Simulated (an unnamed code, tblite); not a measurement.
# Cr(NH)2Cl2 (Cl2CrH2N2): a ladder of methods and basis sets

Aim: run the singlet of Cr(NH)2Cl2 (Cl2CrH2N2) at one geometry on many levels, and compare frontier levels, spin and run time.

Computed with the unnamed code, Gaussian basis. Level: as each input shows.

Plan: GFN1-xTB, GFN2-xTB, PBE-D4/def2-TZVP, r2SCAN-D4/def2-TZVP, LC-ωPBE/def2-TZVP, revPBE-D4/def2-TZVP, BHLYP-D4/def2-TZVP, B97M-V/def2-TZVP, PBE-QIDH/def2-TZVP, B2PLYP/def2-TZVP, HF/def2-TZVP, PBE-D4/def2-SVP, PBE0-D4/def2-SVP, HF/STO-3G, HF/6-31G, B3LYP-D4/6-31G, PBE0-D4/def2-TZVPD, PBE-D4/def2-TZVPD, r2SCAN-D4/def2-TZVPD, CCSD(T)/def2-TZVP, RPA/def2-TZVP.

## (1) The geometry

The geometry is that of the singlet, from an earlier relaxation (PBE0-D4/def2-SVP).

7 atoms, charge 0, spin multiplicity 1.

Bond lengths: Cr1–N2 1.573 Å, Cr1–N4 1.573 Å, Cr1–Cl6 2.145 Å, Cr1–Cl7 2.145 Å, N2–H3 1.023 Å, N4–H5 1.023 Å. Angles: N2–Cr1–N4 108.3°, N2–Cr1–Cl6 107.9°, N2–Cr1–Cl7 107.9°, N4–Cr1–Cl6 107.8°, N4–Cr1–Cl7 108.0°, Cl6–Cr1–Cl7 116.8°, Cr1–N2–H3 149.3°, Cr1–N4–H5 149.3°.

Geometry (Å):

```
Cr   -0.3878    0.0063   -0.2719
N    -0.3651   -0.0038    1.3009
H     0.1701   -0.0173    2.1731
N     1.0987   -0.0083   -0.7862
H     2.1011   -0.0237   -0.5805
Cl   -1.2835    1.8498   -0.9049
Cl   -1.3335   -1.8030   -0.9305
```

Formally the metal is d0. No spin-orbit coupling is included.

PBE0-D4/def2-TZVP was run before; its log isn't repeated, and its numbers join the tables.

## (2) GFN1-xTB

Tight binding, by tblite at 300 K electronic temperature and without a spin-polarisation term:

```python
tblite.interface.Calculator('GFN1-xTB', numbers, positions, charge=0, uhf=0).singlepoint()
```

Energy -485.6058 eV, HOMO -12.71 eV, LUMO -10.51 eV.

## (3) GFN2-xTB

Tight binding, by tblite at 300 K electronic temperature and without a spin-polarisation term:

```python
tblite.interface.Calculator('GFN2-xTB', numbers, positions, charge=0, uhf=0).singlepoint()
```

Energy -490.2873 eV, HOMO -11.36 eV, LUMO -9.19 eV.

## (4) PBE-D4/def2-TZVP

start.molden holds the orbitals of an earlier run on this state, given as this run's starting guess.

Contents of in.yaml:

```yaml
crystal:
  periodic: [false, false, false]
  atoms:
    - {symbol: Cr, position_ang: [-0.387786, 0.006316, -0.271916]}
    - {symbol: N, position_ang: [-0.365062, -0.003790, 1.300905]}
    - {symbol: H, position_ang: [0.170063, -0.017327, 2.173088]}
    - {symbol: N, position_ang: [1.098707, -0.008326, -0.786172]}
    - {symbol: H, position_ang: [2.101059, -0.023701, -0.580522]}
    - {symbol: Cl, position_ang: [-1.283458, 1.849814, -0.904914]}
    - {symbol: Cl, position_ang: [-1.333522, -1.802997, -0.930479]}
basis:
  gaussian: {orbitals: def2-TZVP, initial_orbitals: start.molden}
hamiltonian: {xc: pbe, dispersion: d4}
scf: {omitted_lower_state_checks: [starts]}
output: {forces: true, orbitals: {seedname: orbitals}}
```

The run is started by

```
$ dft run in.yaml --threads 4 --pin off --events-out ev --progress --plain --max-ram 3916MiB
```

The log of the run:

```text
Functional definition: PBE
  name "PBE"
  cite "Perdew, Burke & Ernzerhof, Phys. Rev. Lett. 77, 3865 (1996) doi:10.1103/PhysRevLett.77.3865"
  parent pbe
  parameter kappa = 0.804
  parameter beta = 0.06672455060314922
  exchange = pbe_x(kappa = kappa, mu = beta*pi^2/3)
  correlation = pbe_c(beta = beta)
these checks for a lower state are left out or cut short: starts
1339 factors; their error is unknown
mean field evaluation 1: about -56464.4584 eV, gradient 1.5e1 eV
mean field evaluation 2: about -56464.6452 eV, gradient 2.7e-1 eV
mean field evaluation 4: about -56464.6274 eV, gradient 2.3e-1 eV
mean field evaluation 8: about -56464.6274 eV, gradient 2.4e-5 eV
mean field -56464.62742723 eV, -2075.0367848515 hartree, gradient 2.4e-5 eV, S^2 0.000000; 0 other end points of the search recorded, 0 dependent functions left out
the calculation of the forces begins
reference -56464.62747486 eV, -2075.0367866021 hartree; 37, 37 occupied and 156, 156 virtual orbitals, 1339 factors
Total energy: -56464.88753351 eV, -2075.0463435811 hartree
Atom 0 at    -0.387786     0.006316    -0.271916 Å, force    -1.724549     0.042761    -1.209900 eV/Å
Atom 1 at    -0.365062    -0.003790     1.300905 Å, force    -0.047646    -0.020087     2.090087 eV/Å
Atom 2 at     0.170063    -0.017327     2.173088 Å, force     0.012713     0.001043     0.076444 eV/Å
Atom 3 at     1.098707    -0.008326    -0.786172 Å, force     1.948486    -0.029938    -0.756763 eV/Å
Atom 4 at     2.101059    -0.023701    -0.580522 Å, force     0.076111     0.001511    -0.013910 eV/Å
Atom 5 at    -1.283458     1.849814    -0.904914 Å, force    -0.132911     0.172108    -0.092488 eV/Å
Atom 6 at    -1.333522    -1.802997    -0.930479 Å, force    -0.132204    -0.167397    -0.093469 eV/Å
Dipole moment:     0.694861    -0.012808     0.487156 e Å
Checks for a lower state left out: starts
```

It took 3.1 s on 4 threads of Arm Neoverse V1, shared host.

Report: HOMO -7.05 eV, LUMO -4.43 eV.

## (5) r2SCAN-D4/def2-TZVP

in.yaml: that of step 4 with these lines changed.

```diff
@@ -12,4 +12,4 @@
   gaussian: {orbitals: def2-TZVP, initial_orbitals: start.molden}
-hamiltonian: {xc: pbe, dispersion: d4}
+hamiltonian: {xc: r2scan, dispersion: d4}
 scf: {omitted_lower_state_checks: [starts]}
-output: {forces: true, orbitals: {seedname: orbitals}}
+output: {orbitals: {seedname: orbitals}}
```

Launched as before.

The log of the run:

```text
Functional definition: r2SCAN
  name "r2SCAN"
  cite "Furness, Kaplan, Ning, Perdew & Sun, J. Phys. Chem. Lett. 11, 8208 (2020) doi:10.1021/acs.jpclett.0c02405"
  cite "Furness, Kaplan, Ning, Perdew & Sun, J. Phys. Chem. Lett. 11, 9248 (2020) doi:10.1021/acs.jpclett.0c03077"
  parent r2scan
  parameter k0 = 0.174
  parameter k1 = 0.065
  parameter a1 = 4.9479
  exchange = r2scan_x(k0 = k0, k1 = k1, a1 = a1)
  correlation = r2scan_c
these checks for a lower state are left out or cut short: starts
1339 factors; their error is unknown
mean field evaluation 1: about -56479.8251 eV, gradient 1.0e1 eV
mean field evaluation 2: about -56479.9058 eV, gradient 1.4e-1 eV
mean field evaluation 4: about -56479.8917 eV, gradient 4.9e-4 eV
mean field -56479.89168238 eV, -2075.5977358819 hartree, gradient 1.0e-5 eV, S^2 0.000000; 0 other end points of the search recorded, 0 dependent functions left out
reference -56479.89169579 eV, -2075.5977363748 hartree; 37, 37 occupied and 156, 156 virtual orbitals, 1339 factors
Total energy: -56479.95079323 eV, -2075.5999081654 hartree
Checks for a lower state left out: starts
```

Run time: 5.5 s. Hardware: 4 threads of Arm Neoverse V1, shared host.

From the report: HOMO -7.38 eV, LUMO -4.50 eV.

## (6) LC-ωPBE/def2-TZVP

in.yaml: that of step 5 with these lines changed.

```diff
@@ -12,3 +12,3 @@
   gaussian: {orbitals: def2-TZVP, initial_orbitals: start.molden}
-hamiltonian: {xc: r2scan, dispersion: d4}
+hamiltonian: {xc: {name: LC-wPBE}}
 scf: {omitted_lower_state_checks: [starts]}
```

The command is unchanged.

The log of the run, cut to the lines that bear on the results:

```text
Functional definition: LC-wPBE
  name "LC-wPBE"
  cite "Vydrov & Scuseria, J. Chem. Phys. 125, 234109 (2006) doi:10.1063/1.2409292"
  cite "Heyd & Scuseria, J. Chem. Phys. 120, 7274 (2004) doi:10.1063/1.1668634"
  cite "Ernzerhof & Perdew, J. Chem. Phys. 109, 3313 (1998) doi:10.1063/1.476928"
  cite "Perdew, Burke & Ernzerhof, Phys. Rev. Lett. 77, 3865 (1996) doi:10.1103/PhysRevLett.77.3865"
  parent pbe
[...]
1339 factors; their error is unknown
348 factors; integrals over basis functions are off by at most 2.7e-5 eV
[...]
mean field -56467.80442287 eV, -2075.1535372880 hartree, gradient 2.5e-5 eV, S^2 0.000000; 0 other end points of the search recorded, 0 dependent functions left out
reference -56467.80442288 eV, -2075.1535372883 hartree; 37, 37 occupied and 156, 156 virtual orbitals, 1339 factors
Total energy: -56467.80442288 eV, -2075.1535372883 hartree
Checks for a lower state left out: starts
```

It took 3.6 s on 4 threads of Arm Neoverse V1, shared host.

HOMO -11.14 eV, LUMO -1.53 eV.

## (7) revPBE-D4/def2-TZVP

in.yaml: that of step 6 with these lines changed.

```diff
@@ -12,3 +12,3 @@
   gaussian: {orbitals: def2-TZVP, initial_orbitals: start.molden}
-hamiltonian: {xc: {name: LC-wPBE}}
+hamiltonian: {xc: {name: revPBE}, dispersion: d4}
 scf: {omitted_lower_state_checks: [starts]}
```

Launched as before.

The log of the run:

```text
Functional definition: revPBE
  name "revPBE"
  cite "Zhang & Yang, Phys. Rev. Lett. 80, 890 (1998) doi:10.1103/PhysRevLett.80.890"
  cite "Perdew, Burke & Ernzerhof, Phys. Rev. Lett. 77, 3865 (1996) doi:10.1103/PhysRevLett.77.3865"
  parameter kappa = 1.245
  parameter beta = 0.06672455060314922
  exchange = pbe_x(kappa = kappa, mu = beta*pi^2/3)
  correlation = pbe_c(beta = beta)
these checks for a lower state are left out or cut short: starts
1339 factors; their error is unknown
mean field evaluation 1: about -56475.9787 eV, gradient 1.4e1 eV
mean field evaluation 2: about -56476.1356 eV, gradient 2.5e-1 eV
mean field evaluation 4: about -56476.1176 eV, gradient 8.4e-4 eV
mean field -56476.11761876 eV, -2075.4590416019 hartree, gradient 1.9e-5 eV, S^2 0.000000; 0 other end points of the search recorded, 0 dependent functions left out
reference -56476.11767855 eV, -2075.4590437994 hartree; 37, 37 occupied and 156, 156 virtual orbitals, 1339 factors
Total energy: -56476.81407347 eV, -2075.4846358404 hartree
Checks for a lower state left out: starts
```

Run time: 2.3 s. Hardware: 4 threads of Arm Neoverse V1, shared host.

Report: HOMO -6.99 eV, LUMO -4.35 eV.

## (8) BHLYP-D4/def2-TZVP

in.yaml: that of step 7 with these lines changed.

```diff
@@ -12,3 +12,3 @@
   gaussian: {orbitals: def2-TZVP, initial_orbitals: start.molden}
-hamiltonian: {xc: {name: revPBE}, dispersion: d4}
+hamiltonian: {xc: {name: BHLYP}, dispersion: d4}
 scf: {omitted_lower_state_checks: [starts]}
```

Same command.

The log of the run:

```text
Functional definition: BHLYP
  name "BHLYP"
  cite "Becke, J. Chem. Phys. 98, 1372 (1993) doi:10.1063/1.464304"
  cite "Becke, Phys. Rev. A 38, 3098 (1988) doi:10.1103/PhysRevA.38.3098"
  cite "Lee, Yang & Parr, Phys. Rev. B 37, 785 (1988) doi:10.1103/PhysRevB.37.785"
  parameter a = 0.5
  exchange = (1 - a)*b88_x + a*exact_x
  correlation = lyp_c
these checks for a lower state are left out or cut short: starts
1554 factors; their error is unknown
mean field evaluation 1: about -56476.3500 eV, gradient 1.3e1 eV
mean field evaluation 2: about -56476.4913 eV, gradient 3.6e-1 eV
mean field evaluation 4: about -56476.9395 eV, gradient 3.5e-1 eV
mean field evaluation 8: about -56476.9397 eV, gradient 2.3e-5 eV
mean field -56476.93966242 eV, -2075.4892511492 hartree, gradient 2.3e-5 eV, S^2 0.000000; 0 other end points of the search recorded, 0 dependent functions left out
reference -56476.93984268 eV, -2075.4892577737 hartree; 37, 37 occupied and 156, 156 virtual orbitals, 1554 factors
Total energy: -56477.29544417 eV, -2075.5023258873 hartree
Checks for a lower state left out: starts
```

It took 5.5 s on 4 threads of Arm Neoverse V1, shared host; peak memory 0.61 GiB.

HOMO -9.64 eV, LUMO -2.61 eV.

## (9) B97M-V/def2-TZVP

in.yaml: that of step 8 with these lines changed.

```diff
@@ -12,3 +12,3 @@
   gaussian: {orbitals: def2-TZVP, initial_orbitals: start.molden}
-hamiltonian: {xc: {name: BHLYP}, dispersion: d4}
+hamiltonian: {xc: {name: B97M-V}}
 scf: {omitted_lower_state_checks: [starts]}
```

Same command.

The log of the run, cut to the lines that bear on the results:

```text
Functional definition: B97M-V
  name "B97M-V"
  cite "Mardirossian & Head-Gordon, J. Chem. Phys. 142, 074111 (2015) doi:10.1063/1.4907719"
  cite "Becke, J. Chem. Phys. 107, 8554 (1997) doi:10.1063/1.475007"
  cite "Vydrov & Van Voorhis, J. Chem. Phys. 133, 244103 (2010) doi:10.1063/1.3521275"
  # Of w^i u^j: cxij and so on, Table III.
[...]
  gx(w, u) = cx00 + cx01*u + cx02*u^2 + (cx10 + cx11*u)*w
  gss(w, u) = css00 + css02*u^2 + css10*w + (css32*w^3 + css42*w^4)*u^2
  gos(w, u) = cos00 + cos01*u + cos03*u^3 + cos10*w + cos32*w^3*u^2
[...]
      + integral(e_c_pw_mod_opposite_spin*gos(b97_w_opposite, b97_u_opposite)) + vv10(b, c)
[...]
1339 factors; their error is unknown
[...]
mean field -56469.34709460 eV, -2075.2102294285 hartree, gradient 1.9e-5 eV, S^2 0.000000; 0 other end points of the search recorded, 0 dependent functions left out
reference -56469.34716300 eV, -2075.2102319420 hartree; 37, 37 occupied and 156, 156 virtual orbitals, 1339 factors
Total energy: -56469.34716300 eV, -2075.2102319420 hartree
Checks for a lower state left out: starts
```

Run time: 9.5 s. Hardware: 4 threads of Arm Neoverse V1, shared host.

HOMO -7.47 eV, LUMO -4.50 eV.

## (10) PBE-QIDH/def2-TZVP

in.yaml: that of step 9 with these lines changed.

```diff
@@ -12,4 +12,3 @@
   gaussian: {orbitals: def2-TZVP, initial_orbitals: start.molden}
-hamiltonian: {xc: {name: B97M-V}}
+hamiltonian: {xc: {name: PBE-QIDH}}
 scf: {omitted_lower_state_checks: [starts]}
-output: {orbitals: {seedname: orbitals}}
```

The command is unchanged.

The log of the run, cut to the lines that bear on the results:

```text
Functional definition: PBE-QIDH
  name "PBE-QIDH"
  cite "Brémond, Sancho-García, Pérez-Jiménez & Adamo, J. Chem. Phys. 141, 031101 (2014) doi:10.1063/1.4890314"
  cite "Perdew, Burke & Ernzerhof, Phys. Rev. Lett. 77, 3865 (1996) doi:10.1103/PhysRevLett.77.3865"
[...]
1347 factors; integrals over basis functions are off by at most 1.5e-3 eV
[...]
mean field -56439.11309002 eV, -2074.0991502533 hartree, gradient 4.0e-6 eV, S^2 0.000000; 0 other end points of the search recorded, 0 dependent functions left out; unrestricted orbitals would lower it
17 core orbitals not correlated: weight in the atoms' cores, before any rotation towards them, 1.000 or more for the frozen orbitals, at most 0.000 for the correlated occupied ones
reference -56439.11310299 eV, -2074.0991507300 hartree; 20, 20 occupied and 156, 156 virtual orbitals, 1347 factors
second order -53.69410719 eV of doubles, -0.00000000 eV of singles
Total energy: -56457.01113872 eV, -2074.7568914114 hartree
Checks for a lower state left out: starts
```

Run time: 7.5 s. Hardware: 4 threads of Arm Neoverse V1, shared host.

 Doubts: restricted state is unstable towards broken spin symmetry.

## (11) B2PLYP/def2-TZVP

in.yaml: that of step 10 with these lines changed.

```diff
@@ -12,3 +12,3 @@
   gaussian: {orbitals: def2-TZVP, initial_orbitals: start.molden}
-hamiltonian: {xc: {name: PBE-QIDH}}
+hamiltonian: {xc: {name: B2PLYP}}
 scf: {omitted_lower_state_checks: [starts]}
```

The command is unchanged.

The log of the run, cut to the lines that bear on the results:

```text
Functional definition: B2PLYP
  name "B2PLYP"
  cite "Grimme, J. Chem. Phys. 124, 034108 (2006) doi:10.1063/1.2148954"
  cite "Becke, Phys. Rev. A 38, 3098 (1988) doi:10.1103/PhysRevA.38.3098"
  cite "Lee, Yang & Parr, Phys. Rev. B 37, 785 (1988) doi:10.1103/PhysRevB.37.785"
[...]
1347 factors; integrals over basis functions are off by at most 1.5e-3 eV
[...]
mean field -56454.03060058 eV, -2074.6473586548 hartree, gradient 2.4e-6 eV, S^2 0.000000; 0 other end points of the search recorded, 0 dependent functions left out
17 core orbitals not correlated: weight in the atoms' cores, before any rotation towards them, 1.000 or more for the frozen orbitals, at most 0.000 for the correlated occupied ones
reference -56454.03076916 eV, -2074.6473648503 hartree; 20, 20 occupied and 156, 156 virtual orbitals, 1347 factors
second order -59.92910942 eV of doubles, -0.00000000 eV of singles
Total energy: -56470.21162871 eV, -2075.2420004707 hartree
Checks for a lower state left out: starts
```

Run time: 6.5 s. Hardware: 4 threads of Arm Neoverse V1, shared host.

## (12) HF/def2-TZVP

in.yaml: that of step 11 with these lines changed.

```diff
@@ -12,3 +12,4 @@
   gaussian: {orbitals: def2-TZVP, initial_orbitals: start.molden}
-hamiltonian: {xc: {name: B2PLYP}}
+hamiltonian: {xc: hf}
 scf: {omitted_lower_state_checks: [starts]}
+output: {orbitals: {seedname: orbitals}}
```

The command is unchanged.

The log of the run:

```text
Functional definition: HF
  name "HF"
  cite "Fock, Z. Phys. 61, 126 (1930) doi:10.1007/BF01340294"
  parent pbe
  exchange = exact_x
  correlation = 0
these checks for a lower state are left out or cut short: starts
1668 factors; their error is unknown
mean field evaluation 1: about -56384.9135 eV, gradient 4.3e1 eV
mean field evaluation 2: about -56386.4444 eV, gradient 2.7e0 eV
mean field evaluation 4: about -56386.5630 eV, gradient 1.3e-2 eV
mean field evaluation 8: about -56387.4661 eV, gradient 1.6e-5 eV
mean field evaluation 16: about -56387.4661 eV, gradient 6.2e-5 eV
mean field -56387.46612997 eV, -2072.2011594791 hartree, gradient 6.2e-5 eV, S^2 0.000000; 0 other end points of the search recorded, 0 dependent functions left out
reference -56387.46612997 eV, -2072.2011594791 hartree; 37, 37 occupied and 156, 156 virtual orbitals, 1668 factors
Total energy: -56387.46612997 eV, -2072.2011594791 hartree
Checks for a lower state left out: starts
```

It took 8.5 s on 4 threads of Arm Neoverse V1, shared host; peak memory 0.78 GiB.

Report: HOMO -11.27 eV, LUMO -0.02 eV.

## (13) PBE-D4/def2-SVP

in.yaml: that of step 12 with these lines changed.

```diff
@@ -11,4 +11,4 @@
 basis:
-  gaussian: {orbitals: def2-TZVP, initial_orbitals: start.molden}
-hamiltonian: {xc: hf}
+  gaussian: {orbitals: def2-SVP, initial_orbitals: start.molden}
+hamiltonian: {xc: pbe, dispersion: d4}
 scf: {omitted_lower_state_checks: [starts]}
```

Same command.

The log of the run:

```text
Functional definition: PBE
  name "PBE"
  cite "Perdew, Burke & Ernzerhof, Phys. Rev. Lett. 77, 3865 (1996) doi:10.1103/PhysRevLett.77.3865"
  parent pbe
  parameter kappa = 0.804
  parameter beta = 0.06672455060314922
  exchange = pbe_x(kappa = kappa, mu = beta*pi^2/3)
  correlation = pbe_c(beta = beta)
these checks for a lower state are left out or cut short: starts
1247 factors; their error is unknown
mean field evaluation 1: about -56447.8069 eV, gradient 1.5e1 eV
mean field evaluation 2: about -56448.2881 eV, gradient 5.6e-1 eV
mean field evaluation 4: about -56448.2348 eV, gradient 1.3e-1 eV
mean field -56448.23483197 eV, -2074.4343680872 hartree, gradient 4.2e-5 eV, S^2 0.000000; 0 other end points of the search recorded, 0 dependent functions left out
reference -56448.23491196 eV, -2074.4343710266 hartree; 37, 37 occupied and 68, 68 virtual orbitals, 1247 factors
Total energy: -56448.49497061 eV, -2074.4439280056 hartree
Checks for a lower state left out: starts
```

It took 1.2 s on 4 threads of Arm Neoverse V1, shared host.

From the report: HOMO -6.77 eV, LUMO -4.21 eV.

## (14) PBE0-D4/def2-SVP

in.yaml: that of step 13 with these lines changed.

```diff
@@ -12,3 +12,3 @@
   gaussian: {orbitals: def2-SVP, initial_orbitals: start.molden}
-hamiltonian: {xc: pbe, dispersion: d4}
+hamiltonian: {xc: pbe0, dispersion: d4}
 scf: {omitted_lower_state_checks: [starts]}
```

Launched as before.

The log of the run:

```text
Functional definition: PBE0
  name "PBE0"
  cite "Adamo & Barone, J. Chem. Phys. 110, 6158 (1999) doi:10.1063/1.478522"
  cite "Perdew, Burke & Ernzerhof, Phys. Rev. Lett. 77, 3865 (1996) doi:10.1103/PhysRevLett.77.3865"
  parent pbe
  parameter a = 0.25
  parameter kappa = 0.804
  parameter beta = 0.06672455060314922
  exchange = (1 - a)*pbe_x(kappa = kappa, mu = beta*pi^2/3) + a*exact_x
  correlation = pbe_c(beta = beta)
these checks for a lower state are left out or cut short: starts
1065 factors; integrals over basis functions are off by at most 1.1e-3 eV
mean field evaluation 1: about -56447.9373 eV, gradient 1.1e1 eV
mean field evaluation 2: about -56448.1767 eV, gradient 1.8e-1 eV
mean field evaluation 4: about -56448.3487 eV, gradient 1.1e-3 eV
mean field -56448.34874645 eV, -2074.4385543671 hartree, gradient 3.1e-5 eV, S^2 0.000000; 0 other end points of the search recorded, 0 dependent functions left out
reference -56448.34880301 eV, -2074.4385564457 hartree; 37, 37 occupied and 68, 68 virtual orbitals, 1065 factors
Total energy: -56448.56982082 eV, -2074.4466787001 hartree
Checks for a lower state left out: starts
```

Wall time 1.9 s (4 threads of Arm Neoverse V1, shared host).

HOMO -8.22 eV, LUMO -3.55 eV.

## (15) HF/STO-3G

in.yaml: that of step 14 with these lines changed.

```diff
@@ -11,4 +11,4 @@
 basis:
-  gaussian: {orbitals: def2-SVP, initial_orbitals: start.molden}
-hamiltonian: {xc: pbe0, dispersion: d4}
+  gaussian: {orbitals: STO-3G}
+hamiltonian: {xc: hf}
 scf: {omitted_lower_state_checks: [starts]}
```

Launched as before.

The log of the run:

```text
Functional definition: HF
  name "HF"
  cite "Fock, Z. Phys. 61, 126 (1930) doi:10.1007/BF01340294"
  parent pbe
  exchange = exact_x
  correlation = 0
these checks for a lower state are left out or cut short: starts
609 factors; integrals over basis functions are off by at most 7.0e-4 eV
mean field evaluation 1: about -55745.8874 eV, gradient 1.2e2 eV
mean field evaluation 2: about -55746.0182 eV, gradient 1.2e2 eV
mean field evaluation 4: about -55786.4418 eV, gradient 3.8e1 eV
mean field evaluation 8: about -55789.4656 eV, gradient 5.9e-1 eV
mean field evaluation 16: about -55789.4959 eV, gradient 1.2e-5 eV
mean field -55789.49591481 eV, -2050.2261593906 hartree, gradient 7.7e-5 eV, S^2 0.000000; 0 other end points of the search recorded, 0 dependent functions left out
reference -55789.49591481 eV, -2050.2261593906 hartree; 37, 37 occupied and 11, 11 virtual orbitals, 609 factors
Total energy: -55789.49591481 eV, -2050.2261593906 hartree
Checks for a lower state left out: starts
```

It took 0.3 s on 4 threads of Arm Neoverse V1, shared host.

HOMO -9.76 eV, LUMO 3.97 eV.

## (16) HF/6-31G

in.yaml: that of step 15 with these lines changed.

```diff
@@ -11,3 +11,3 @@
 basis:
-  gaussian: {orbitals: STO-3G}
+  gaussian: {orbitals: 6-31G}
 hamiltonian: {xc: hf}
```

Same command.

The log of the run:

```text
Functional definition: HF
  name "HF"
  cite "Fock, Z. Phys. 61, 126 (1930) doi:10.1007/BF01340294"
  parent pbe
  exchange = exact_x
  correlation = 0
these checks for a lower state are left out or cut short: starts
890 factors; integrals over basis functions are off by at most 2.2e-4 eV
mean field evaluation 1: about -56358.3809 eV, gradient 1.0e2 eV
mean field evaluation 2: about -56358.3930 eV, gradient 1.0e2 eV
mean field evaluation 4: about -56375.1832 eV, gradient 5.5e1 eV
mean field evaluation 8: about -56379.7590 eV, gradient 1.2e0 eV
mean field evaluation 16: about -56379.8709 eV, gradient 3.6e-3 eV
mean field -56379.87090018 eV, -2071.9220399326 hartree, gradient 2.9e-5 eV, S^2 0.000000; 0 other end points of the search recorded, 0 dependent functions left out
reference -56379.87090018 eV, -2071.9220399326 hartree; 37, 37 occupied and 40, 40 virtual orbitals, 890 factors
Total energy: -56379.87090018 eV, -2071.9220399326 hartree
Checks for a lower state left out: starts
```

It took 0.75 s on 4 threads of Arm Neoverse V1, shared host.

HOMO -11.37 eV, LUMO -0.34 eV.

(Part 1 of 2 ends here.)
